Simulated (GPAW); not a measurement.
**BaPm: single point with PBE**

The system is BaPm.

```
Pm Ba
1.0
     3.96751    0.00000    0.00000
    -1.98376    3.43597    0.00000
     0.00000    0.00000    6.52262
Pm Ba
1 1
Direct
  0.66667 0.33333 0.00000
  0.00000 0.00000 0.50000
```

The cell comes from a database or a generator and needn't be the stable form of this composition.

| Quantity | Value |
| --- | --- |
| Program | GPAW 26.7.0 |
| Task | single point |
| Functional | PBE |
| Potentials or basis | GPAW PAW data sets (gpaw-data 1.2.1) |
| Cutoff | 800 eV |
| Basis | pw |
| k mesh | 8 × 8 × 4 |
| Occupations | fermi-dirac, width 0.05 eV |
| Spin | collinear spin, ferromagnetic start |
| Starting moments | [4.0, 0.0] μB |

- Pressure: 1.3 GPa
- Band gap on the k mesh: none (metal or under the smearing width)
- Net moment: 5.30 μB per cell
- Site moments: Pm +4.56; Ba +0.01 μB

Stress tensor (GPa, compression positive):
```
1.11 0.00 0.00
0.00 1.11 0.00
0.00 0.00 1.74
```

Levels at points of the mesh, in eV from the Fermi level:
Spin up:
| k point | band 14 | band 15 | band 16 | band 17 | band 18 | band 19 |
| --- | --- | --- | --- | --- | --- | --- |
| (0.00, 0.00, 0.00) | -0.07 | -0.01 | -0.01 | 0.08 | 1.62 | 1.70 |
| (0.00, 0.00, 0.50) | -0.06 | 0.00 | 0.00 | 0.08 | 0.98 | 1.17 |
| (0.50, 0.50, 0.00) | -0.09 | -0.02 | 0.00 | 0.02 | 0.02 | 0.75 |
| (0.50, 0.50, 0.50) | -0.07 | -0.03 | -0.01 | 0.02 | 0.10 | 0.48 |
Spin down:
| k point | band 7 | band 8 | band 9 | band 10 | band 11 | band 12 | band 13 | band 14 |
| --- | --- | --- | --- | --- | --- | --- | --- | --- |
| (0.00, 0.00, 0.00) | -13.03 | -13.03 | -2.99 | -0.94 | 1.95 | 2.19 | 2.23 | 2.23 |
| (0.00, 0.00, 0.50) | -13.03 | -13.03 | -1.81 | -1.65 | 1.27 | 1.55 | 2.15 | 2.15 |
| (0.50, 0.50, 0.00) | -13.37 | -13.26 | -0.73 | -0.34 | -0.28 | 1.28 | 1.98 | 2.16 |
| (0.50, 0.50, 0.50) | -13.36 | -13.27 | -0.99 | -0.78 | 0.61 | 0.80 | 2.24 | 2.43 |

Wall time 5.8 min on 1 thread of Arm Neoverse V1, on a shared host, peak memory 0.38 GiB.

Caveat: one-centre terms of the f shell are cut off; the magnetic or orbital state may not be the lowest; spin-orbit coupling is left out, which moves the levels of the heavy elements; without U or exact exchange the f levels are misplaced, which can close gaps and shift moments and volumes. The state reached can hang on the start; a lower one may exist.
